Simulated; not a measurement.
**Ba3Mn2O8 (R-3m): energies of magnetic orders**

Which of a few magnetic orders of Ba3Mn2O8 (R-3m) is lowest at one geometry?

Computed with an electronic-structure code (DFT r²SCAN, scalar-relativistic, plane waves, PAW, unless a step's input says otherwise).

**1. The starting structure**

Symmetry: R-3m, No. 166, trigonal system. Conventional cell: a = 5.715 Å, b = 5.715 Å, c = 21.432 Å, α = 90.00°, β = 90.00°, γ = 120.00°. Ba (site symmetry -3m) is surrounded by 6 O at 2.76 Å. Ba (site symmetry 3m) has 10 O at 2.62 to 2.91 Å as nearest neighbours. Mn (site symmetry 3m) is surrounded by 4 O at 1.67 to 1.69 Å. O (site symmetry m) has 1 Mn at 1.69 Å as nearest neighbours. O (site symmetry 3m) is surrounded by 1 Mn at 1.67 Å.

As a file:

```cif
data_structure
_symmetry_space_group_name_H-M 'R-3m:H'
_symmetry_Int_Tables_number 166
_cell_length_a 5.7152
_cell_length_b 5.7152
_cell_length_c 21.4323
_cell_angle_alpha 90.000
_cell_angle_beta 90.000
_cell_angle_gamma 120.000
_cell_volume 606.26
loop_
_atom_site_label
_atom_site_type_symbol
_atom_site_symmetry_multiplicity
_atom_site_Wyckoff_symbol
_atom_site_fract_x
_atom_site_fract_y
_atom_site_fract_z
_atom_site_occupancy
Ba1 Ba 3 a 0.00000 0.00000 0.00000 1
Ba2 Ba 6 c 0.33333 0.66667 0.87360 1
Mn1 Mn 6 c 0.66667 0.33333 0.74050 1
O1 O 18 h 0.82735 0.65470 0.89902 1
O2 O 6 c 0.33333 0.66667 0.99586 1
```

This cell comes from an earlier session at r²SCAN: 15.545 Å³/atom at 0.03 GPa, on a 6×6×6 mesh.

**2. Antiferromagnetic, in the cell as typed**

input.yaml reads:

```yaml
crystal:
  lattice:
    - [2.8575946578, 1.6498330449, 7.144094333]
    - [-2.8575946578, 1.6498330449, 7.144094333]
    - [0.0, -3.2996660898, 7.144094333]
  atoms:
    - { symbol: Ba, position: [0.0, 0.0, 0.0] }
    - { symbol: Ba, position: [0.2069378389, 0.2069378389, 0.2069378389] }
    - { symbol: Ba, position: [0.7930621611, 0.7930621611, 0.7930621611] }
    - { symbol: Mn, position: [0.4071650582, 0.4071650582, 0.4071650582], spin: 3.5 }
    - { symbol: Mn, position: [0.5928349418, 0.5928349418, 0.5928349418], spin: -3.5 }
    - { symbol: O, position: [0.7263720513, 0.7263720513, 0.2443244397] }
    - { symbol: O, position: [0.2443244397, 0.7263720513, 0.7263720513] }
    - { symbol: O, position: [0.7263720513, 0.2443244397, 0.7263720513] }
    - { symbol: O, position: [0.7556755603, 0.2736279487, 0.2736279487] }
    - { symbol: O, position: [0.2736279487, 0.2736279487, 0.7556755603] }
    - { symbol: O, position: [0.2736279487, 0.7556755603, 0.2736279487] }
    - { symbol: O, position: [0.3291893355, 0.3291893355, 0.3291893355] }
    - { symbol: O, position: [0.6708106645, 0.6708106645, 0.6708106645] }
basis:
  ecutwfc: 500
  ecutrho_ratio: 4
kpoints:
  mp_grid: { grid: [6, 6, 6] }
hamiltonian:
  xc: r2scan
scf:
  occupations: { method: gaussian, width: 0.05 }
  lower_state_search: "off"
output:
  forces: true
  stress: true
  eigenvalues: true
  populations: true
magnetization:
  spin_polarized: true
```

On the command line:

```console
> dft run input.yaml --threads 8 --pin off --max-ram 22528MiB --backend cpu --events-out ev --progress --plain --runs-dir out
```

Log:

```text
Warning: RAYON_NUM_THREADS=8 ignored (pool sized by the plan → 8); use --threads N
Engine: dft, aarch64-unknown-linux-gnu
Pseudopotentials: kind: paw
Pseudopotential: Ba, paw, valence charge 10, recommended cutoff 500 eV (meta_gga), Ba.paw
Pseudopotential: Mn, paw, valence charge 15, recommended cutoff 500 eV (meta_gga), Mn.paw
Pseudopotential: O, paw, valence charge 6, recommended cutoff 500 eV (meta_gga), O.paw
Functional definition: r2SCAN
  parameter k0 = 0.174
  parameter k1 = 0.065
  parameter a1 = 4.9479
  exchange = r2scan_x(k0 = k0, k1 = k1, a1 = a1)
  correlation = r2scan_c
Crystal: 13 atoms, lattice volume = 202.087 Å³
Basis set: ecut = 500 eV, 5163 PW (Γ), exchange–correlation on 240×240×240 points (64 copies of the dense FFT grid, shifted against one another)
Bands: 71, of which v1, the nominal top of the filled ones, is band 54 counted from 1 (53 counted from 0)
Symmetry: 6 space group operations
Space group: R3m (ITA 160), of the structure as read, at distance tolerance 5.9e-5 Å
Magnetic group: BNS 166.99 (UNI 1329), of the structure as read, at distance tolerance 5.9e-5 Å
k-points: 32 of 216 (time reversal used)
Non-local potential: Ba, projectors of the file, l = 0: 3, l = 1: 2, l = 2: 2, l = 3: 2
Non-local potential: Mn, projectors of the file, l = 0: 3, l = 1: 2, l = 2: 3, l = 3: 1
Non-local potential: O, projectors of the file, l = 0: 2, l = 1: 2, l = 2: 1
PAW form: soft (Blöchl's): semilocal exchange-correlation on the pseudo side does not see the compensation charge
PAW frozen core: Ba, regenerated for the run's functional (the file was generated under x = pbe(κ = 0.804, μ = 0.2195149727645171), c = pbe(β = 0.06672455060314922))
PAW frozen core: Mn, regenerated for the run's functional (the file was generated under x = pbe(κ = 0.804, μ = 0.2195149727645171), c = pbe(β = 0.06672455060314922))
PAW frozen core: O, regenerated for the run's functional (the file was generated under x = pbe(κ = 0.804, μ = 0.2195149727645171), c = pbe(β = 0.06672455060314922))
PAW one-centre angular grid: Ba, 302 points (default); XC on 160 Gauss nodes
PAW one-centre angular grid: Mn, 590 points (default); XC on 160 Gauss nodes
PAW one-centre angular grid: O, 302 points (default); XC on 160 Gauss nodes
Initial density: superposition of atomic densities (chi_scale 0.1, normalization cell, long waves kept (reshape's long-wave potential 0.03 eV rms))
Starting moments: Σ|m| = 7 μB on 2 of 13 sites
Starting magnetic order: antiferromagnet; an inversion exchanges its spin sublattices: spin-degenerate at every k-point
Initial wavefunctions: pseudopotential atomic-orbital guess
Functional: x = r2scan, c = r2scan; τ floored in thin density (d = 2e-4 eV/Å³)
SCF iter   1: F=-30255.927281 eV  HF=-30261.066195 eV  |F-HF|=5.14e0  |Δ(HF+E_count)|=         —  Δρ=4.88e-2 (↑4.88e-2 ↓4.88e-2)  dr2=9.46e0  dr2_τ=1.62e-1  dr2_m=2.16e0  M=0.000 μB ∫|m|=5.471 μB  β_m=0.30  ethr=3.10e-3  ⟨swp⟩=6.5  Hψ=19149  notcnv=0  defer=194
preconditioner: auto → Resta (q_TF=auto, 2.458 Å⁻¹)  ε∞=4.8  [insulator: Δε(μ)=0.829 eV  Ē_g=12.383 eV  σ=0.050 eV  W_gap=1.00  n_scr=52 (ndim 8)  ℏωp=24.2 eV  f_vac=0.000  D(μ)=0.00/eV (n_scr^D=0)  ε∞_Penn≈4.8]
spin=Collinear: Resta preconditioning applied to the charge; magnetization (m = ρ↑ − ρ↓) channel mixes plain (no charge-response kernel on spin).
SCF iter   2: F=-30260.051019 eV  HF=-30261.184997 eV  |F-HF|=1.13e0  |Δ(HF+E_count)|=   1.19e-1  Δρ=4.10e-2 (↑4.10e-2 ↓4.10e-2)  dr2=4.34e0  dr2_τ=8.10e-2  dr2_m=2.16e0  M=0.000 μB ∫|m|=5.367 μB  β_m=0.30  ethr=3.10e-3  ⟨swp⟩=3.0  Hψ=7940  notcnv=0  defer=694
Mixer restart at iter 2: flushing history
spin-set hold released at iteration 2 (the charge has settled, or the pull on large starting moments outlasts its swing): the magnetisation degrees of freedom join the quasi-Newton model from the next iteration; the mixer history was flushed
SCF iter   3: F=-30261.842459 eV  HF=-30261.652522 eV  |F-HF|=1.90e-1  |Δ(HF+E_count)|=   4.68e-1  Δρ=2.86e-2 (↑2.86e-2 ↓2.86e-2)  dr2=1.46e0  dr2_τ=4.07e-2  dr2_m=1.18e0  M=0.000 μB ∫|m|=5.254 μB  β_m=0.30  ethr=3.10e-3  ⟨swp⟩=2.9  Hψ=6006  notcnv=0  defer=646  κ⁻¹=1.0e0(r=1)
SCF iter   4: F=-30262.077078 eV  HF=-30261.997020 eV  |F-HF|=8.01e-2  |Δ(HF+E_count)|=   3.44e-1  Δρ=2.23e-2 (↑2.23e-2 ↓2.23e-2)  dr2=9.59e-1  dr2_τ=1.75e-2  dr2_m=7.29e-1  M=0.000 μB ∫|m|=5.087 μB  β_m=0.30  ethr=1.35e-3  ⟨swp⟩=2.2  Hψ=5364  notcnv=0  defer=606  κ⁻¹=8.0e-2(r=2)
SCF iter   5: F=-30262.490874 eV  HF=-30262.458761 eV  |F-HF|=3.21e-2  |Δ(HF+E_count)|=   4.62e-1  Δρ=6.87e-3 (↑6.87e-3 ↓6.83e-3)  dr2=4.94e-2  dr2_τ=2.17e-3  dr2_m=7.42e-2  M=0.000 μB ∫|m|=4.679 μB  β_m=0.30  ethr=8.88e-4  ⟨swp⟩=3.3  Hψ=8577  notcnv=0  defer=576  κ⁻¹=2.0e-3(r=3)
SCF iter   6: F=-30262.520042 eV  HF=-30262.493501 eV  |F-HF|=2.65e-2  |Δ(HF+E_count)|=   3.47e-2  Δρ=4.63e-3 (↑4.58e-3 ↓4.63e-3)  dr2=1.08e-2  dr2_τ=9.07e-4  dr2_m=3.49e-2  M=0.000 μB ∫|m|=4.562 μB  β_m=0.30  ethr=4.58e-5  ⟨swp⟩=2.6  Hψ=8535  notcnv=0  defer=576  κ⁻¹=7.9e-4(r=4)
SCF iter   7: F=-30262.527678 eV  HF=-30262.525933 eV  |F-HF|=1.74e-3  |Δ(HF+E_count)|=   3.24e-2  Δρ=2.42e-3 (↑2.42e-3 ↓2.29e-3)  dr2=4.68e-3  dr2_τ=2.61e-4  dr2_m=9.19e-3  M=0.000 μB ∫|m|=4.483 μB  β_m=0.30  ethr=1.00e-5  ⟨swp⟩=2.0  Hψ=8128  notcnv=0  defer=576  κ⁻¹=4.2e-4(r=5)
SCF iter   8: F=-30262.532491 eV  HF=-30262.532308 eV  |F-HF|=1.83e-4  |Δ(HF+E_count)|=   6.38e-3  Δρ=1.09e-3 (↑9.91e-4 ↓1.09e-3)  dr2=1.13e-3  dr2_τ=6.08e-5  dr2_m=1.68e-3  M=0.000 μB ∫|m|=4.432 μB  β_m=0.30  ethr=4.33e-6  ⟨swp⟩=2.0  Hψ=7187  notcnv=0  defer=576  κ⁻¹=2.1e-4(r=6)
SCF iter   9: F=-30262.533339 eV  HF=-30262.533044 eV  |F-HF|=2.95e-4  |Δ(HF+E_count)|=   7.35e-4  Δρ=6.49e-4 (↑6.49e-4 ↓4.81e-4)  dr2=3.43e-4  dr2_τ=2.06e-5  dr2_m=4.84e-4  M=0.000 μB ∫|m|=4.415 μB  β_m=0.30  ethr=1.05e-6  ⟨swp⟩=2.0  Hψ=7424  notcnv=0  defer=576  κ⁻¹=1.1e-4(r=7)
SCF iter  10: F=-30262.533557 eV  HF=-30262.533343 eV  |F-HF|=2.14e-4  |Δ(HF+E_count)|=   3.00e-4  Δρ=3.87e-4 (↑3.55e-4 ↓3.87e-4)  dr2=1.42e-4  dr2_τ=8.80e-6  dr2_m=1.99e-4  M=0.000 μB ∫|m|=4.409 μB  β_m=0.30  ethr=3.18e-7  ⟨swp⟩=2.0  Hψ=6690  notcnv=0  defer=576  κ⁻¹=1.3e-5(r=8)
SCF iter  11: F=-30262.533656 eV  HF=-30262.533672 eV  |F-HF|=1.59e-5  |Δ(HF+E_count)|=   3.29e-4  Δρ=9.12e-5 (↑9.12e-5 ↓9.01e-5)  dr2=6.20e-5  dr2_τ=6.68e-7  dr2_m=2.19e-6  M=0.000 μB ∫|m|=4.399 μB  β_m=0.30  ethr=1.31e-7  ⟨swp⟩=2.0  Hψ=7680  notcnv=0  defer=576  κ⁻¹=1.3e-5(r=8)
SCF iter  12: F=-30262.533859 eV  HF=-30262.533857 eV  |F-HF|=2.10e-6  |Δ(HF+E_count)|=   1.85e-4  Δρ=6.57e-5 (↑6.53e-5 ↓6.57e-5)  dr2=1.40e-5  dr2_τ=2.88e-7  dr2_m=3.86e-6  M=0.000 μB ∫|m|=4.400 μB  β_m=0.30  ethr=5.74e-8  ⟨swp⟩=1.0  Hψ=4256  notcnv=0  defer=576  κ⁻¹=1.8e-6(r=8)
SCF iter  13: F=-30262.533865 eV  HF=-30262.533863 eV  |F-HF|=1.92e-6  |Δ(HF+E_count)|=   6.25e-6  Δρ=2.28e-5 (↑2.28e-5 ↓2.28e-5)  dr2=1.92e-6  dr2_τ=3.76e-8  dr2_m=3.97e-7  M=0.000 μB ∫|m|=4.399 μB  β_m=0.30  ethr=1.29e-8  ⟨swp⟩=2.0  Hψ=7168  notcnv=0  defer=576  κ⁻¹=1.2e-5(r=8)
SCF iter  14: F=-30262.533865 eV  HF=-30262.533865 eV  |F-HF|=3.30e-7  |Δ(HF+E_count)|=   1.83e-6  Δρ=1.36e-5 (↑1.35e-5 ↓1.36e-5)  dr2=1.03e-6  dr2_τ=1.08e-8  dr2_m=1.09e-7  M=0.000 μB ∫|m|=4.398 μB  β_m=0.30  ethr=1.78e-9  ⟨swp⟩=2.0  Hψ=7424  notcnv=0  defer=576  κ⁻¹=3.4e-6(r=8)
SCF iter  15: F=-30262.533865 eV  HF=-30262.533865 eV  |F-HF|=4.14e-8  |Δ(HF+E_count)|=   5.41e-7  Δρ=5.54e-6 (↑5.54e-6 ↓5.48e-6)  dr2=1.34e-7  dr2_τ=3.38e-9  dr2_m=2.31e-8  M=0.000 μB ∫|m|=4.398 μB  β_m=0.30  ethr=9.50e-10  ⟨swp⟩=2.9  Hψ=7611  notcnv=0  defer=576  κ⁻¹=8.1e-6(r=8)
SCF iter  16: F=-30262.533865 eV  HF=-30262.533865 eV  |F-HF|=1.56e-8  |Δ(HF+E_count)|=   5.43e-8  Δρ=2.05e-6 (↑2.05e-6 ↓2.05e-6)  dr2=1.96e-8  dr2_τ=2.74e-10  dr2_m=1.15e-9  M=0.000 μB ∫|m|=4.398 μB  ethr=9.26e-11  ⟨swp⟩=12.8  Hψ=23723  notcnv=0
SCF 1 converged in 16 iterations: F = -30262.533865 eV  dr2 = 1.96e-8
this state was not tested for a lower state beside it, because the mixer in use, unlike msr1, does not test its closes by its own steps (another_mixer; see scf.mixing.algorithm and scf.lower_state_search)
SCF converged after 16 iterations
Magnetization: 0.0000 μB (54.0000 up, 54.0000 down)
Absolute magnetization: 4.4270 μB (∫|ρ↑−ρ↓|, with the PAW one-centre terms)
Spin contamination: 2.0372 ħ² per cell (⟨S²⟩ above its minimum at these occupations)
Per-site moments (μB) at R_I (Å): [(-5.532841041864688e-10, 1.1375248091032053), (-0.003216896530124376, 1.0808030772752755), (0.0032168916608524127, 1.0808030772752766), (1.4396343448295705, 0.6893690743326533), (-1.4396338170084206, 0.6893690743326536), (-0.05397539898225119, 0.6986335062427581), (-0.05397539898225096, 0.6986335062427581), (-0.0539753989822511, 0.6986335062427581), (0.053975212541691665, 0.6986335062427584), (0.05397521254169164, 0.6986335062427586), (0.053975212541691645, 0.6986335062427584), (0.049398381222819934, 0.6893690743326533), (-0.0493985464084902, 0.6893690743326536)]
Free energy (F): -30262.533865 eV
Harris-Foulkes:  -30262.533865 eV  (|F-HF|=1.56e-8)
Internal energy: -30262.533865 eV  (E = F + TS)
E sigma→0 (E₀):  -30262.533865 eV
Fermi energy:    9.269152 eV
--- Per-component energies (eV) ---
  E_band       = -888.366748
  E_kinetic    = 2518.918394
  E_local      = -9781.720175  (includes V_loc(G=0)·N_el)
  E_nonlocal   = 1013.767110
  E_hartree    = 3937.330334
  E_xc         = -1283.294432
  E_vxc        = -1620.858315  (∫ρ·V_xc dr)
  E_paw        = -19634.218996  (= ΣΔE_a)
  E_vpaw       = -993.352636  (= ΣTr[D̂ρ^β])
  E_aug_tail   = 0.008378  (compensation charges beyond the density's cutoff)
  E_vtau       = 100.201398  (kinetic-family band-sum trace: ∫τ·v_τ [+ j·A + Jᵃ·Aᵃ] dr)
  E_ewald      = -7032.714113
  E_core_change = -0.610366  (= ΣΔE_core)
  E_smearing   = -0.000000  (= −TS)
  E_closure    = -0.000000  (closes the sum)
  Σ components = -30262.533865   (vs F -30262.533865, Δ=0.00e0)
--- Forces (eV/Å), atoms counted from 1 ---
  atom   1  Ba     0.00000000    -0.00000000     0.00000037
  atom   2  Ba     0.00000000    -0.00000000     0.00265111
  atom   3  Ba     0.00000000     0.00000000    -0.00265095
  atom   4  Mn     0.00000000    -0.00000000     0.00825865
  atom   5  Mn    -0.00000000     0.00000000    -0.00825887
  atom   6  O     -0.00000000    -0.01015439    -0.00194894
  atom   7  O      0.00879396     0.00507719    -0.00194894
  atom   8  O     -0.00879396     0.00507719    -0.00194894
  atom   9  O     -0.00879506    -0.00507783     0.00194851
  atom  10  O      0.00000000     0.01015566     0.00194851
  atom  11  O      0.00879506    -0.00507783     0.00194851
  atom  12  O      0.00000000     0.00000000    -0.00635986
  atom  13  O      0.00000000    -0.00000000     0.00636127
  max |Σ_I F_I| component: 4.16e-7 eV/Å
--- Stress (GPa, compression-positive) ---
        0.004996       0.000000      -0.000000
        0.000000       0.004996       0.000000
       -0.000000       0.000000       0.038263
  P = ⅓ Tr σ = 0.0161 GPa (0.161 kbar)
--- Band table (eV; the first three rows and the last of 64) ---
  k-point 0 ↑: bands = ["-76.1900", "-73.7710", "-43.7134", "-43.7134", "-43.7047", "-41.4066", "-41.2467", "-41.2467", "-18.6964", "-18.4745", "-18.3110", "-10.7860", "-10.6680", "-10.2341", "-10.2341", "-10.2282", "-10.0607", "-10.0607", "-10.0523", "-3.8743", "-3.8743", "-3.5540", "-3.4523", "-3.4523", "-3.2052", "-3.0607", "-3.0607", "-2.9897", "3.0915", "3.0915", "3.3471", "3.4819", "3.4819", "3.5596", "3.5836", "3.9130", "3.9130", "3.9358", "4.3957", "4.3957", "4.6937", "4.9126", "4.9126", "5.2298", "5.2298", "5.7020", "6.2598", "6.2598", "6.2999", "6.4877", "6.4877", "6.6492", "8.1656", "8.1656", "10.7598", "10.7874", "10.7874", "10.9191", "10.9191", "11.6363", "11.6502", "11.6502", "13.2194", "13.4556", "13.4556", "14.6899", "14.6899", "14.7801", "14.7801", "15.2430", "15.7663"]
[... 3 lines left out ...]
--- Löwdin populations: 13 sites ---
  site symbol       q [e]    m [muB]
     0     Ba      8.2221    -0.0000
     1     Ba      8.2196    -0.0053
     2     Ba      8.2196     0.0053
     3     Mn     13.7127     1.5956
     4     Mn     13.7127    -1.5956
     5      O      6.8826    -0.0894
     6      O      6.8826    -0.0894
     7      O      6.8826    -0.0894
     8      O      6.8826     0.0894
     9      O      6.8826     0.0894
    10      O      6.8826     0.0894
    11      O      6.8254     0.0873
    12      O      6.8254    -0.0873
  spilling = 0.008954 (of n_electrons = 108.000000)
```

Run time: 42 s. Hardware: 8 threads of Arm Neoverse V2, shared host; peak memory 2.3 GiB.

In short: volume 15.545 Å³/atom, pressure 0.02 GPa, mesh gap 1.86 eV, moments in the atoms' spheres Mn 1.44, -1.44; O -0.05, 0.05 μB.

In this order, neighbours among magnetic atoms: 0 of 1 parallel, 0 of 3 parallel (shell by shell, nearest first).

**3. No spin polarisation**

Edit input.yaml of step 2 so:

```diff
@@ -9,4 +9,4 @@
     - { symbol: Ba, position: [0.7930621611, 0.7930621611, 0.7930621611] }
-    - { symbol: Mn, position: [0.4071650582, 0.4071650582, 0.4071650582], spin: 3.5 }
-    - { symbol: Mn, position: [0.5928349418, 0.5928349418, 0.5928349418], spin: -3.5 }
+    - { symbol: Mn, position: [0.4071650582, 0.4071650582, 0.4071650582] }
+    - { symbol: Mn, position: [0.5928349418, 0.5928349418, 0.5928349418] }
     - { symbol: O, position: [0.7263720513, 0.7263720513, 0.2443244397] }
@@ -28,3 +28,2 @@
   occupations: { method: gaussian, width: 0.05 }
-  lower_state_search: "off"
 output:
@@ -33,4 +32 @@
   eigenvalues: true
-  populations: true
-magnetization:
-  spin_polarized: true
```

On the command line:

```console
> dft run input.yaml --threads 8 --pin off --max-ram 22528MiB --backend cpu --events-out ev --progress --plain --runs-dir out
```

Log:

```text
Warning: RAYON_NUM_THREADS=8 ignored (pool sized by the plan → 8); use --threads N
[... 11 set-up lines as earlier in the session ...]
Crystal: 13 atoms, lattice volume = 202.087 Å³
Basis set: ecut = 500 eV, 5163 PW (Γ), exchange–correlation on 240×240×240 points (64 copies of the dense FFT grid, shifted against one another)
Bands: 67, of which v1, the nominal top of the filled ones, is band 54 counted from 1 (53 counted from 0)
Symmetry: 12 space group operations
Space group: R-3m (ITA 166), of the structure as read, at distance tolerance 5.9e-5 Å
k-points: 32 of 216
[... 10 set-up lines as earlier in the session ...]
Initial density: superposition of atomic densities (neutral atoms: chi_scale 0, normalization atom), corrected by the library's trained network
[... 2 set-up lines as earlier in the session ...]
SCF iter   1: F=—  HF=-30259.913818 eV  |F-HF|=—  |Δ(HF+E_count)|=         —  Δρ=2.09e-2  dr2=9.51e-1  dr2_τ=5.87e-1  ethr=1.77e-3  ⟨swp⟩=6.8  Hψ=8700  notcnv=0  defer=29
preconditioner: auto → Kerker (q_TF=auto, 2.458 Å⁻¹)  [metal: Δε(μ)=0.004 eV  Ē_g=11.815 eV  σ=0.050 eV  W_gap=0.05  n_scr=52 (ndim 8)  ℏωp=24.2 eV  f_vac=0.000  D(μ)=32.56/eV (n_scr^D=528)]
SCF iter   2: F=—  HF=-30260.301261 eV  |F-HF|=—  |Δ(HF+E_count)|=   3.87e-1  Δρ=2.61e-2  dr2=1.22e0  dr2_τ=5.14e-2  ethr=8.81e-4  ⟨swp⟩=3.0  Hψ=4619  notcnv=0  defer=160
SCF iter   3: F=—  HF=-30260.178370 eV  |F-HF|=—  |Δ(HF+E_count)|=   1.23e-1  Δρ=5.64e-3  dr2=4.68e-2  dr2_τ=2.58e-3  ethr=8.81e-4  ⟨swp⟩=2.0  Hψ=2308  notcnv=0  defer=160
SCF iter   4: F=—  HF=-30260.173871 eV  |F-HF|=—  |Δ(HF+E_count)|=   4.50e-3  Δρ=3.86e-3  dr2=3.50e-2  dr2_τ=1.32e-3  ethr=4.33e-5  ⟨swp⟩=2.0  Hψ=4151  notcnv=0  defer=160
SCF iter   5: F=—  HF=-30260.171083 eV  |F-HF|=—  |Δ(HF+E_count)|=   2.79e-3  Δρ=1.20e-3  dr2=3.85e-3  dr2_τ=1.37e-4  ethr=3.24e-5  ⟨swp⟩=2.0  Hψ=2188  notcnv=0  defer=160
SCF iter   6: F=—  HF=-30260.171135 eV  |F-HF|=—  |Δ(HF+E_count)|=   5.22e-5  Δρ=9.34e-4  dr2=1.85e-3  dr2_τ=5.58e-5  ethr=3.56e-6  ⟨swp⟩=2.0  Hψ=2537  notcnv=0  defer=160
SCF iter   7: F=—  HF=-30260.170971 eV  |F-HF|=—  |Δ(HF+E_count)|=   1.64e-4  Δρ=4.16e-4  dr2=3.31e-4  dr2_τ=4.65e-6  ethr=1.71e-6  ⟨swp⟩=1.0  Hψ=1984  notcnv=0  defer=160
SCF iter   8: F=—  HF=-30260.170924 eV  |F-HF|=—  |Δ(HF+E_count)|=   4.68e-5  Δρ=7.03e-5  dr2=2.53e-5  dr2_τ=2.47e-7  ethr=3.07e-7  ⟨swp⟩=2.2  Hψ=2948  notcnv=0  defer=160
SCF iter   9: F=—  HF=-30260.171095 eV  |F-HF|=—  |Δ(HF+E_count)|=   1.71e-4  Δρ=7.88e-5  dr2=2.00e-5  dr2_τ=3.41e-7  ethr=2.34e-8  ⟨swp⟩=1.1  Hψ=2055  notcnv=0  defer=160
SCF iter  10: F=—  HF=-30260.171092 eV  |F-HF|=—  |Δ(HF+E_count)|=   2.33e-6  Δρ=1.01e-5  dr2=1.01e-6  dr2_τ=1.40e-8  ethr=1.85e-8  ⟨swp⟩=1.2  Hψ=1991  notcnv=0  defer=160
SCF iter  11: F=—  HF=-30260.171092 eV  |F-HF|=—  |Δ(HF+E_count)|=   1.85e-7  Δρ=3.68e-6  dr2=1.22e-7  dr2_τ=1.02e-9  ethr=9.35e-10  ⟨swp⟩=2.1  Hψ=2797  notcnv=0  defer=160
SCF iter  12: F=-30260.171092 eV  HF=-30260.171092 eV  |F-HF|=2.36e-8  |Δ(HF+E_count)|=   2.15e-8  Δρ=3.26e-6  dr2=3.03e-8  dr2_τ=9.05e-10  ethr=9.26e-11  ⟨swp⟩=10.8  Hψ=9774  notcnv=0
SCF 1 converged in 12 iterations: F = -30260.171092 eV  dr2 = 3.03e-8
SCF converged after 12 iterations
Free energy (F): -30260.171092 eV
Harris-Foulkes:  -30260.171092 eV  (|F-HF|=2.36e-8)
Internal energy: -30260.131342 eV  (E = F + TS)
E sigma→0 (E₀):  -30260.151217 eV
Entropy (-TS):   -0.039750 eV (-3.058 meV/atom)
Fermi energy:    9.468106 eV
--- Per-component energies (eV) ---
  E_band       = -879.480151
  E_kinetic    = 2520.520937
  E_local      = -9789.589224  (includes V_loc(G=0)·N_el)
  E_nonlocal   = 1012.966589
  E_hartree    = 3944.580924
  E_xc         = -1282.630388
  E_vxc        = -1620.319099  (∫ρ·V_xc dr)
  E_paw        = -19632.664059  (= ΣΔE_a)
  E_vpaw       = -992.567925  (= ΣTr[D̂ρ^β])
  E_aug_tail   = 0.008359  (compensation charges beyond the density's cutoff)
  E_vtau       = 100.344490  (kinetic-family band-sum trace: ∫τ·v_τ [+ j·A + Jᵃ·Aᵃ] dr)
  E_ewald      = -7032.714113
  E_core_change = -0.610366  (= ΣΔE_core)
  E_smearing   = -0.039750  (= −TS)
  E_closure    = 0.000000  (closes the sum)
  Σ components = -30260.171092   (vs F -30260.171092, Δ=0.00e0)
--- Forces (eV/Å), atoms counted from 1 ---
  atom   1  Ba     0.00000000     0.00000000    -0.00000000
  atom   2  Ba    -0.00000000    -0.00000000    -0.00091297
  atom   3  Ba     0.00000000     0.00000000     0.00091297
  atom   4  Mn     0.00000000    -0.00000000    -0.07110274
  atom   5  Mn    -0.00000000     0.00000000     0.07110274
  atom   6  O      0.00000000    -0.11740997    -0.02459217
  atom   7  O      0.10168001     0.05870498    -0.02459217
  atom   8  O     -0.10168001     0.05870498    -0.02459217
  atom   9  O     -0.10168001    -0.05870498     0.02459217
  atom  10  O     -0.00000000     0.11740997     0.02459217
  atom  11  O      0.10168001    -0.05870498     0.02459217
  atom  12  O      0.00000000    -0.00000000     0.11022139
  atom  13  O     -0.00000000     0.00000000    -0.11022139
  max |Σ_I F_I| component: 2.78e-17 eV/Å
--- Stress (GPa, compression-positive) ---
       -0.761647       0.000000       0.000000
       -0.000000      -0.761647      -0.000000
        0.000000      -0.000000      -0.591120
  P = ⅓ Tr σ = -0.7048 GPa (-7.048 kbar)
--- Band table (eV; the first three rows and the last of 32) ---
[... 4 lines left out ...]
```

It took 8.7 s on 8 threads of Arm Neoverse V2, shared host; peak memory 2.1 GiB.

Read off: volume 15.545 Å³/atom, pressure -0.70 GPa, no gap.

**4. The orders side by side**

```tsv
order	above the lowest (meV/atom)	largest moment (μB)	pressure (GPa)	gap on the mesh (eV)	order kept
ferromagnetic	0.4	1.44	0.0	1.72	yes
antiferromagnetic, in the cell as typed	0.0	1.44	0.0	1.86	yes
no spin polarisation	183.3	0.00	-0.7	0.00	yes
```

The first row is the run of the earlier session that started with parallel moments (-2327.8868 eV/atom).

The work goes on in this order: antiferromagnetic, in the cell as typed, the lowest.

(Part 1 of 2 ends here.)
